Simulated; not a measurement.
# Hg3AsS4Cl: the cell at several levels of theory, part 2 of 2

Plane waves. The steps go on from the part before.

## (3) Relaxing with r2SCAN+rVV10

The cell of step 2 is the starting point.

input.yaml reads:

```yaml
crystal:
  lattice:
    - [7.5151794193, 0.0, 0.0]
    - [-3.7575897096, 6.5083362911, 0.0]
    - [0.0, 0.0, 8.851033155]
  atoms:
    - { symbol: Hg, position: [0.4964445627, 0.9928891254, 0.2462393589] }
    - { symbol: Hg, position: [0.5035554373, 0.0071108746, 0.7462393589] }
    - { symbol: Hg, position: [0.9928891254, 0.4964445627, 0.7462393589] }
    - { symbol: Hg, position: [0.5035554373, 0.4964445627, 0.7462393589] }
    - { symbol: Hg, position: [0.4964445627, 0.5035554373, 0.2462393589] }
    - { symbol: Hg, position: [0.0071108746, 0.5035554373, 0.2462393589] }
    - { symbol: As, position: [0.0, 0.0, 0.2228182321] }
    - { symbol: As, position: [0.0, 0.0, 0.7228182321] }
    - { symbol: S, position: [0.3333333333, 0.6666666667, 0.1026887851] }
    - { symbol: S, position: [0.7040549785, 0.8520274892, 0.8648796123] }
    - { symbol: S, position: [0.8520274892, 0.1479725108, 0.3648796123] }
    - { symbol: S, position: [0.1479725108, 0.2959450215, 0.8648796123] }
    - { symbol: S, position: [0.2959450215, 0.1479725108, 0.3648796123] }
    - { symbol: S, position: [0.6666666667, 0.3333333333, 0.6026887851] }
    - { symbol: S, position: [0.1479725108, 0.8520274892, 0.8648796123] }
    - { symbol: S, position: [0.8520274892, 0.7040549785, 0.3648796123] }
    - { symbol: Cl, position: [0.6666666667, 0.3333333333, 0.0284360692] }
    - { symbol: Cl, position: [0.3333333333, 0.6666666667, 0.5284360692] }
kpoints:
  mp_grid: { grid: [6, 6, 4] }
hamiltonian:
  xc: r2scan
  dispersion: rvv10
scf:
  occupations: { method: fermi_dirac, width: 0.02 }
relax:
  f_tol: 0.005
  cell: {}
output:
  write_density: true
  write_potential: true
  elf: true
  volumetric_format: npy
```

Log:

```text
Engine: dft, x86_64-unknown-linux-gnu
Pseudopotentials: kind: paw
Pseudopotential: Hg, paw, valence charge 20, recommended cutoff 500 eV (meta_gga), Hg.paw
Pseudopotential: As, paw, valence charge 15, recommended cutoff 500 eV (meta_gga), As.paw
Pseudopotential: S, paw, valence charge 6, recommended cutoff 500 eV (meta_gga), S.paw
Pseudopotential: Cl, paw, valence charge 7, recommended cutoff 500 eV (meta_gga), Cl.paw
Functional definition: r2SCAN+rVV10
  parameter k0 = 0.174
  parameter k1 = 0.065
  parameter a1 = 4.9479
  exchange = r2scan_x(k0 = k0, k1 = k1, a1 = a1)
  correlation = r2scan_c + rvv10(11.95, 0.0093)
Crystal: 18 atoms, lattice volume = 432.916 Å³
Basis set: ecut = 500 eV, 10995 PW (Γ), exchange–correlation on 256×256×300 points (64 copies of the dense FFT grid, shifted against one another)
Bands: 128, of which v1, the nominal top of the filled ones, is band 106 counted from 1 (105 counted from 0)
Symmetry: 12 space group operations
Space group: P63mc (ITA 186), of the structure as read, at distance tolerance 7.6e-5 Å
k-points: 21 of 144 (time reversal used)
Non-local potential: Hg, projectors of the file, l = 0: 3, l = 1: 2, l = 2: 2, l = 3: 1
Non-local potential: As, projectors of the file, l = 0: 2, l = 1: 2, l = 2: 3, l = 3: 1
Non-local potential: S, projectors of the file, l = 0: 2, l = 1: 2, l = 2: 2
Non-local potential: Cl, projectors of the file, l = 0: 2, l = 1: 2, l = 2: 2
PAW form: soft (Blöchl's): semilocal exchange-correlation on the pseudo side does not see the compensation charge
rVV10 density: all electrons in the spheres
PAW frozen core: Hg, regenerated for the run's functional (the file was generated under x = pbe(κ = 0.804, μ = 0.2195149727645171), c = pbe(β = 0.06672455060314922))
PAW frozen core: As, regenerated for the run's functional (the file was generated under x = pbe(κ = 0.804, μ = 0.2195149727645171), c = pbe(β = 0.06672455060314922))
PAW frozen core: S, regenerated for the run's functional (the file was generated under x = pbe(κ = 0.804, μ = 0.2195149727645171), c = pbe(β = 0.06672455060314922))
PAW frozen core: Cl, regenerated for the run's functional (the file was generated under x = pbe(κ = 0.804, μ = 0.2195149727645171), c = pbe(β = 0.06672455060314922))
PAW one-centre angular grid: Hg, 590 points (default); XC on 160 Gauss nodes
PAW one-centre angular grid: As, 590 points (default); XC on 160 Gauss nodes
PAW one-centre angular grid: S, 302 points (default); XC on 160 Gauss nodes
PAW one-centre angular grid: Cl, 302 points (default); XC on 160 Gauss nodes
Initial density: superposition of atomic densities (neutral atoms: chi_scale 0, normalization atom), corrected by the library's trained network
Initial wavefunctions: pseudopotential atomic-orbital guess
Functional: x = r2scan, c = r2scan + rvv10(b = 11.95, C = 0.0093); τ floored in thin density (d = 2e-4 eV/Å³)
SCF iter   1: F=—  HF=-102087.991052 eV  |F-HF|=—  |Δ(HF+E_count)|=         —  Δρ=7.04e-3  dr2=1.82e-1  dr2_τ=1.94e-1  ethr=1.77e-3  ⟨swp⟩=6.3  Hψ=10629  notcnv=0  defer=43
preconditioner: auto → Resta (q_TF=auto, 2.422 Å⁻¹)  ε∞=5.1  [insulator: Δε(μ)=1.583 eV  Ē_g=10.589 eV  σ=0.020 eV  W_gap=1.00  n_scr=108 (ndim 8)  ℏωp=21.4 eV  f_vac=0.050  D(μ)=0.00/eV (n_scr^D=0)  ε∞_Penn≈5.1]
SCF iter   2: F=—  HF=-102088.028102 eV  |F-HF|=—  |Δ(HF+E_count)|=   3.70e-2  Δρ=3.41e-3  dr2=2.62e-2  dr2_τ=5.56e-3  ethr=8.59e-5  ⟨swp⟩=3.4  Hψ=4747  notcnv=0  defer=343
SCF iter   3: F=—  HF=-102088.031392 eV  |F-HF|=—  |Δ(HF+E_count)|=   3.29e-3  Δρ=1.17e-3  dr2=3.49e-3  dr2_τ=1.93e-4  ethr=1.24e-5  ⟨swp⟩=2.4  Hψ=3709  notcnv=0  defer=343
SCF iter   4: F=—  HF=-102088.033695 eV  |F-HF|=—  |Δ(HF+E_count)|=   2.30e-3  Δρ=2.05e-4  dr2=2.71e-4  dr2_τ=1.73e-5  ethr=1.65e-6  ⟨swp⟩=2.0  Hψ=4065  notcnv=0  defer=343
SCF iter   5: F=—  HF=-102088.029752 eV  |F-HF|=—  |Δ(HF+E_count)|=   3.94e-3  Δρ=9.07e-5  dr2=5.06e-5  dr2_τ=1.55e-6  ethr=1.28e-7  ⟨swp⟩=2.0  Hψ=4067  notcnv=0  defer=343
SCF iter   6: F=—  HF=-102088.032219 eV  |F-HF|=—  |Δ(HF+E_count)|=   2.47e-3  Δρ=2.23e-5  dr2=2.82e-6  dr2_τ=1.80e-7  ethr=2.39e-8  ⟨swp⟩=2.0  Hψ=3663  notcnv=0  defer=343
SCF iter   7: F=—  HF=-102088.032220 eV  |F-HF|=—  |Δ(HF+E_count)|=   1.00e-6  Δρ=5.34e-6  dr2=1.82e-7  dr2_τ=1.03e-8  ethr=1.33e-9  ⟨swp⟩=2.0  Hψ=3818  notcnv=0  defer=343
SCF iter   8: F=-102088.032220 eV  HF=-102088.032220 eV  |F-HF|=5.91e-9  |Δ(HF+E_count)|=   2.66e-8  Δρ=1.63e-6  dr2=1.74e-8  dr2_τ=1.86e-9  ethr=4.72e-11  ⟨swp⟩=11.0  Hψ=24927  notcnv=0
SCF 1 converged in 8 iterations: F = -102088.032220 eV  dr2 = 1.74e-8
relax step   1: F+E_penalty+E_count = -102088.03222006 eV  Δ(F+E_penalty+E_count) = +0.000e0 eV  max|allowed force component| = 3.330e-1 eV/Å  Δτ_max = 0.0000 Å  P = -0.605 GPa  Ω = 432.916 Å³  (8 SCF iters, dr2 threshold 1.00e-7 eV, accepted)
[... 14 lines left out ...]
relax step   2: F+E_penalty+E_count = -102088.05121866 eV  Δ(F+E_penalty+E_count) = -1.900e-2 eV  max|allowed force component| = 5.831e-2 eV/Å  Δτ_max = 0.0350 Å  P = -0.067 GPa  Ω = 434.561 Å³  energy of the carried Pulay correction = -3.738e-4 eV  (6 SCF iters, dr2 threshold 1.80e-6 eV, accepted)
[... 11 lines left out ...]
relax step   3: F+E_penalty+E_count = -102088.05370873 eV  Δ(F+E_penalty+E_count) = -2.490e-3 eV  max|allowed force component| = 1.699e-2 eV/Å  Δτ_max = 0.0117 Å  P = +0.064 GPa  Ω = 433.021 Å³  energy of the carried Pulay correction = -2.401e-5 eV  (6 SCF iters, dr2 threshold 2.13e-7 eV, accepted)
[... 12 lines left out ...]
relax step   4: F+E_penalty+E_count = -102088.05389768 eV  Δ(F+E_penalty+E_count) = -1.890e-4 eV  max|allowed force component| = 4.764e-3 eV/Å  Δτ_max = 0.0038 Å  P = +0.013 GPa  Ω = 433.604 Å³  energy of the carried Pulay correction = -1.566e-4 eV  (6 SCF iters, dr2 threshold 1.99e-8 eV, accepted)
[... 10 lines left out ...]
relax step   5: F+E_penalty+E_count = -102088.05406131 eV  Δ(F+E_penalty+E_count) = -1.636e-4 eV  max|allowed force component| = 4.753e-3 eV/Å  Δτ_max = 0.0000 Å  P = +0.013 GPa  Ω = 433.604 Å³  stress off target by 3.09e-2 GPa  SCF on the basis re-selected at this cell (its energy is not comparable with the rows above)  (5 SCF iters)
basis re-selected at this cell: Δ(F+E_penalty+E_count) = -1.636e-4 eV, ΔP = +0.000 GPa vs the last step (what re-selecting the basis moved, of the pressure what is left beyond the Pulay correction that the steps carried, after the strain that the cell walked since its last selection, with what the two solves' SCF thresholds leave and, on support functions, any second-order correction that the steps lacked; it is no measure of the basis error at this ecutwfc). This SCF's stress stands 3.09e-2 GPa from its target on what of the cell is left free (relax.cell.stress_tol is 5.00e-2 GPa) and its largest allowed force component is 4.75e-3 eV/Å (relax.f_tol is 5.00e-3 eV/Å): within both
SCF converged after 5 iterations
Free energy (F): -102088.054061 eV
Harris-Foulkes:  -102088.054061 eV  (|F-HF|=1.46e-11)
Internal energy: -102088.054061 eV  (E = F + TS)
E sigma→0 (E₀):  -102088.054061 eV
Fermi energy:    7.852826 eV
--- Per-component energies (eV) ---
  E_band       = -3789.026541
  E_kinetic    = 4983.986617
  E_local      = -26231.242719  (includes V_loc(G=0)·N_el)
  E_nonlocal   = -604.437106
  E_hartree    = 11572.246576
  E_xc         = -2301.731316
  E_vxc        = -2914.005742  (∫ρ·V_xc dr)
  E_paw        = -69730.317958  (= ΣΔE_a)
  E_vpaw       = -2345.772503  (= ΣTr[D̂ρ^β])
  E_aug_tail   = 0.002125  (compensation charges beyond the density's cutoff)
  E_vtau       = 177.949705  (kinetic-family band-sum trace: ∫τ·v_τ [+ j·A + Jᵃ·Aᵃ] dr)
  E_ewald      = -19771.600951
  E_core_change = -4.959329  (= ΣΔE_core)
  E_smearing   = -0.000000  (= −TS)
  E_closure    = 0.000000  (closes the sum)
  Σ components = -102088.054061   (vs F -102088.054061, Δ=0.00e0)
--- Forces (eV/Å), atoms counted from 1 ---
  atom   1  Hg    -0.00000000    -0.00241524    -0.00077248
  atom   2  Hg     0.00000000     0.00241524    -0.00077248
  atom   3  Hg    -0.00209166    -0.00120762    -0.00077248
  atom   4  Hg     0.00209166    -0.00120762    -0.00077248
  atom   5  Hg    -0.00209166     0.00120762    -0.00077248
  atom   6  Hg     0.00209166     0.00120762    -0.00077248
  atom   7  As    -0.00000000    -0.00000000    -0.00354777
  atom   8  As     0.00000000     0.00000000    -0.00354777
  atom   9  S      0.00000000     0.00000000     0.00083607
  atom  10  S     -0.00411580    -0.00237626     0.00183394
  atom  11  S     -0.00411580     0.00237626     0.00183394
  atom  12  S      0.00000000     0.00475251     0.00183394
  atom  13  S      0.00411580     0.00237626     0.00183394
  atom  14  S     -0.00000000    -0.00000000     0.00083607
  atom  15  S      0.00411580    -0.00237626     0.00183394
  atom  16  S     -0.00000000    -0.00475251     0.00183394
  atom  17  Cl    -0.00000000    -0.00000000    -0.00047213
  atom  18  Cl    -0.00000000     0.00000000    -0.00047213
  max |Σ_I F_I| component: 1.07e-6 eV/Å
--- Stress (GPa, compression-positive) ---
        0.004749      -0.000000       0.000000
       -0.000000       0.004749      -0.000000
        0.000000      -0.000000       0.030913
  P = ⅓ Tr σ = 0.0135 GPa (0.135 kbar)
--- Band table (eV; the first three rows and the last of 21) ---
  k-point 0: bands = ["-109.2587", "-109.2587", "-109.2587", "-109.2587", "-109.2587", "-109.2587", "-57.1626", "-57.1626", "-57.1605", "-57.1605", "-57.1604", "-57.1604", "-57.1261", "-57.1261", "-57.1260", "-57.1260", "-57.1249", "-57.1249", "-57.0750", "-57.0749", "-57.0739", "-57.0739", "-57.0738", "-57.0738", "-29.5748", "-29.5748", "-29.5748", "-29.5748", "-29.5030", "-29.5030", "-29.5030", "-29.5030", "-29.4667", "-29.4665", "-7.9633", "-7.7314", "-7.4731", "-7.4670", "-6.0534", "-6.0392", "-5.9080", "-5.9080", "-5.8888", "-5.8888", "-2.6477", "-2.3449", "-0.0176", "-0.0176", "0.0371", "0.0371", "0.2836", "0.3223", "0.3783", "0.3783", "0.4008", "0.4008", "0.4085", "0.4581", "0.5162", "0.5162", "0.6081", "0.6081", "0.6336", "0.8089", "0.8089", "0.8514", "0.8677", "0.8677", "0.9003", "0.9003", "0.9104", "1.1061", "1.1061", "1.1653", "1.1740", "1.2515", "1.8790", "2.0533", "2.0533", "2.6419", "2.6419", "2.9545", "3.2298", "3.2298", "3.6614", "3.6614", "3.8807", "4.4474", "4.4474", "4.7385", "4.9187", "4.9804", "4.9804", "5.2987", "5.5290", "5.5290", "5.7460", "5.7460", "5.9288", "5.9362", "6.1469", "6.4268", "6.4268", "6.4961", "6.4961", "6.6147", "8.7275", "9.2822", "9.2822", "10.0341", "10.1484", "10.1484", "10.4125", "10.5793", "10.7187", "10.7187", "11.1790", "11.1790", "11.5974", "13.1777", "13.1777", "13.2000", "13.5563", "13.5563", "13.6921", "13.7720", "13.7720", "14.3874"]
[... 3 lines left out ...]
--- Relaxed structure (4 steps of the walk, 4 accepted, 1 SCFs on fresh bases) ---
  F+E_penalty+E_count = -102088.05406131 eV   max|allowed force component| = 4.753e-3 eV/Å   (the final SCF, on the basis selected at the relaxed cell)
  cell:  # Å, volume = 433.6043 Å³
    - [7.485244739348056, -2.8752600593451262e-11, 1.5769887240518136e-18]
    - [-3.7426223696491276, 6.482412097833622, -1.0604747318617245e-18]
    - [1.8573048895944813e-18, -3.6988059056846435e-19, 8.936159786227616]
  atoms:
    - { symbol: Hg, position: [0.4962402247594968, 0.9924804495189937, 0.24647421586545792] }
    - { symbol: Hg, position: [0.5037597752405032, 0.007519550481006316, 0.7464742158654579] }
    - { symbol: Hg, position: [0.9924804495189935, 0.49624022475949675, 0.7464742158654579] }
    - { symbol: Hg, position: [0.5037597752405032, 0.4962402247594968, 0.7464742158654579] }
    - { symbol: Hg, position: [0.4962402247594967, 0.5037597752405029, 0.24647421586545792] }
    - { symbol: Hg, position: [0.007519550481006276, 0.5037597752405031, 0.24647421586545792] }
    - { symbol: As, position: [9.546961387407281e-20, -2.776444762080462e-21, 0.22499767908332555] }
    - { symbol: As, position: [9.546961387407069e-20, -2.7764447620794418e-21, 0.7249976790833254] }
    - { symbol: S, position: [0.3333333333333333, 0.6666666666666667, 0.10509113260784159] }
    - { symbol: S, position: [0.7037232059040381, 0.851861602952019, 0.8632064991421318] }
    - { symbol: S, position: [0.8518616029520191, 0.1481383970479808, 0.36320649914213204] }
    - { symbol: S, position: [0.14813839704798082, 0.2962767940959616, 0.8632064991421318] }
    - { symbol: S, position: [0.29627679409596164, 0.14813839704798085, 0.36320649914213204] }
    - { symbol: S, position: [0.6666666666666667, 0.33333333333333326, 0.6050911326078415] }
    - { symbol: S, position: [0.1481383970479807, 0.8518616029520188, 0.8632064991421318] }
    - { symbol: S, position: [0.8518616029520192, 0.7037232059040384, 0.36320649914213204] }
    - { symbol: Cl, position: [0.6666666666666667, 0.33333333333333326, 0.028169043286062345] }
    - { symbol: Cl, position: [0.3333333333333333, 0.6666666666666667, 0.5281690432860622] }
```

Run time: 34 s. Hardware: 1 × NVIDIA H100 80GB HBM3 with 4 threads of AMD EPYC 7R13 (Zen 3), shared host; peak host memory 2.1 GiB.

Ionic steps:

| step | energy change (meV/atom) | largest force (eV/Å) | pressure (GPa) | volume (Å³/atom) |
| --- | --- | --- | --- | --- |
| 1 | 0.0 | 0.3330 | -0.61 | 24.051 |
| 2 | -1.1 | 0.0583 | -0.07 | 24.142 |
| 3 | -1.2 | 0.0170 | 0.06 | 24.057 |
| 4 | -1.2 | 0.0048 | 0.01 | 24.089 |
| 5 | -1.2 | 0.0048 | 0.01 | 24.089 |

The table lists every geometry solved, with passes on a fresh basis, whose energies don't compare exactly with the rows above.

|  | before | after | change |
| --- | --- | --- | --- |
| a (Å) | 7.515 | 7.485 | -0.40 % |
| c (Å) | 8.851 | 8.936 | +0.96 % |
| volume (Å³/atom) | 24.051 | 24.089 | +0.16 % |
| shortest distance (Å) | 2.300 | 2.283 | -0.73 % |
| space group | P6_3mc | P6_3mc | same |

Density in a lattice plane of the grid's cell (edges 7.49 and 8.94 Å, at 0.008 of the third edge), which holds Hg and As.

Values in e/Å³, 12 rows by 10 columns:
```
 0.07  0.13  0.30  0.22  0.08  0.09  0.08  0.21  0.31  0.13
 0.43  0.36  0.42  0.33  0.55  2.88  0.65  0.32  0.42  0.36
21.50  1.32  0.21  0.19  2.73 16.32  3.57  0.20  0.20  1.00
 5.03  0.67  0.08  0.07  0.61  3.61  0.75  0.07  0.07  0.56
 0.22  0.11  0.03  0.02  0.06  0.12  0.06  0.02  0.03  0.10
 0.03  0.04  0.08  0.06  0.03  0.02  0.03  0.05  0.08  0.05
 0.07  0.15  0.40  0.29  0.09  0.09  0.09  0.26  0.42  0.17
 0.40  0.40  0.56  0.44  0.53  2.55  0.60  0.41  0.56  0.42
22.03  1.36  0.24  0.21  2.68 15.87  3.44  0.22  0.23  1.04
 5.87  0.70  0.08  0.07  0.64  3.71  0.77  0.08  0.07  0.57
 0.22  0.11  0.03  0.02  0.06  0.11  0.06  0.02  0.02  0.10
 0.03  0.04  0.06  0.05  0.02  0.02  0.02  0.04  0.06  0.04
```
Columns run along the first of these edges and rows up along the second, over one cell in 10 and 12 even steps from the bottom left corner. Atoms in the plane (fractional): Hg at (0.50, 0.25), Hg at (0.50, 0.75), As at (0.00, 0.22), As at (0.00, 0.72).

ELF in the same plane.

Values, 12 rows by 10 columns:
```
0.06 0.25 0.73 0.71 0.13 0.13 0.12 0.67 0.76 0.28
0.35 0.49 0.66 0.63 0.24 0.47 0.27 0.59 0.68 0.50
0.20 0.51 0.38 0.26 0.44 0.74 0.47 0.26 0.37 0.52
0.64 0.76 0.18 0.12 0.36 0.49 0.37 0.14 0.14 0.74
0.89 0.62 0.03 0.02 0.10 0.15 0.11 0.02 0.03 0.55
0.03 0.05 0.47 0.33 0.02 0.02 0.02 0.28 0.50 0.08
0.06 0.34 0.81 0.77 0.17 0.13 0.13 0.75 0.81 0.40
0.35 0.56 0.73 0.71 0.23 0.47 0.25 0.68 0.73 0.59
0.21 0.53 0.44 0.32 0.43 0.72 0.46 0.28 0.44 0.54
0.61 0.75 0.18 0.12 0.35 0.49 0.37 0.13 0.14 0.74
0.88 0.65 0.04 0.02 0.10 0.15 0.10 0.02 0.03 0.59
0.03 0.04 0.37 0.23 0.02 0.02 0.02 0.21 0.39 0.04
```
Columns run along the first of these edges and rows up along the second, over one cell in 10 and 12 even steps from the bottom left corner. Atoms in the plane (fractional): Hg at (0.50, 0.25), Hg at (0.50, 0.75), As at (0.00, 0.22), As at (0.00, 0.72).

Both are smooth fields of the valence electrons: close to the nuclei they are not physical.

The highest ELF values outside the cores: 0.94 beside S, off the lines to its neighbours, 0.9 Å from S; 0.90 beside As, off the lines to its neighbours, 1.2 Å from As; 0.88 in the shell around S, 0.8 Å from S.

## (4) All levels compared

This closing draws on all 2 parts.

```
       level  a (Å)  c (Å)  volume (Å³/atom)  space group  SCF geometries
  PBE-D3(BJ)  7.515  8.851            24.051       P6_3mc               8
r2SCAN+rVV10  7.485  8.936            24.089       P6_3mc               5
```

In words: From the start to the first minimum the volume moved by -10.3 %. PBE-D3(BJ) gives the smallest cell and r2SCAN+rVV10 the largest; they differ by 0.2 % in volume, a mean of 0.1 % in length.
